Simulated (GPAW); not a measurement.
Set up this calculation in GPAW 26.7.0, as an ASE script.

```
Task                : relaxation of cell and atoms
Functional          : PBEsol
Dispersion          : D4
Potentials or basis : PAW data sets generated in the run's folder for this functional
Cutoff              : 600 eV
Basis               : pw
k mesh              : 5 × 5 × 5
Occupations         : fermi-dirac, width 0.05 eV
Spin                : no spin polarisation
Maxiter             : 150
Optimizer           : BFGS
Fmax                : 0.02 eV/Å
Max steps           : 60
Convergence         : density=1e-05 forces=0.0001
```

InSb3:

```
Sb In
1.0
     0.00000    3.79455    3.79455
     3.79455    0.00000    3.79455
     3.79455    3.79455    0.00000
Sb In
3 1
Direct
  0.50000 0.50000 0.50000
  0.75000 0.75000 0.75000
  0.25000 0.25000 0.25000
  0.00000 0.00000 0.00000
```

The cell comes from a database or a generator and needn't be the stable form of this composition.

The input as run:

run.py

```python
from ase import Atoms
from ase.calculators.mixing import SumCalculator
from ase.filters import FrechetCellFilter
from ase.io import write
from ase.optimize import BFGS
from dftd4.ase import DFTD4
from gpaw import GPAW, PW, setup_paths

setup_paths.insert(0, '.')

atoms = Atoms(['Sb', 'Sb', 'Sb', 'In'],
              cell=[[0.0, 3.794555, 3.794555],
                    [3.794555, 0.0, 3.794555],
                    [3.794555, 3.794555, 0.0]],
              scaled_positions=[[0.5, 0.5, 0.5],
                                [0.75, 0.75, 0.75],
                                [0.25, 0.25, 0.25],
                                [0.0, 0.0, 0.0]],
              pbc=True)

calc = GPAW(mode=PW(600),
            xc='PBEsol',
            kpts={'size': (5, 5, 5), 'gamma': True},
            occupations={'name': 'fermi-dirac', 'width': 0.05},
            nbands=45,
            convergence={'density': 1e-05, 'forces': 0.0001},
            maxiter=150,
            txt='gpaw.txt')
atoms.calc = SumCalculator([calc, DFTD4(method='pbesol')])
opt = BFGS(FrechetCellFilter(atoms), trajectory='relax.traj', logfile='-')
done = opt.run(fmax=0.02, steps=60)
calc.write('gs.gpw')
write('result.traj', atoms)
print('Converged:', done)
print('Cell:', atoms.cell.cellpar().round(4))
print('Volume:', round(atoms.get_volume(), 4))
print(atoms.get_scaled_positions().round(5))
```

Potentials or basis: PAW data sets generated in the run's folder for this functional, pw.

Launch:

```sh
$ gpaw-setup -f PBEsol In Sb
$ OMP_NUM_THREADS=1 python run.py
```

It gave:

```
Relaxed volume                         : 24.93 Å³/atom
Relaxed cell                           : a = 5.205 Å, b = 5.205 Å, c = 5.205 Å, α = 60.00°, β = 60.00°, γ = 60.00°
Space group after relaxing (to 0.05 Å) : Fm-3m (No. 225)
Energy gained by relaxing              : 42.7 meV/atom
Ionic steps                            : 5
Pressure after relaxing                : 0.0 GPa
Band gap on the k mesh                 : none (metal or under the smearing width)
Dispersion energy per atom             : -0.316 eV
```

Caveat: the real-space grid changes only in steps as the cell moves; pairwise dispersion overbinds metals, which lowers pressure and volume.

It took 3.6 min on 1 thread of Arm Neoverse V2, on a shared host, peak memory 0.31 GiB.
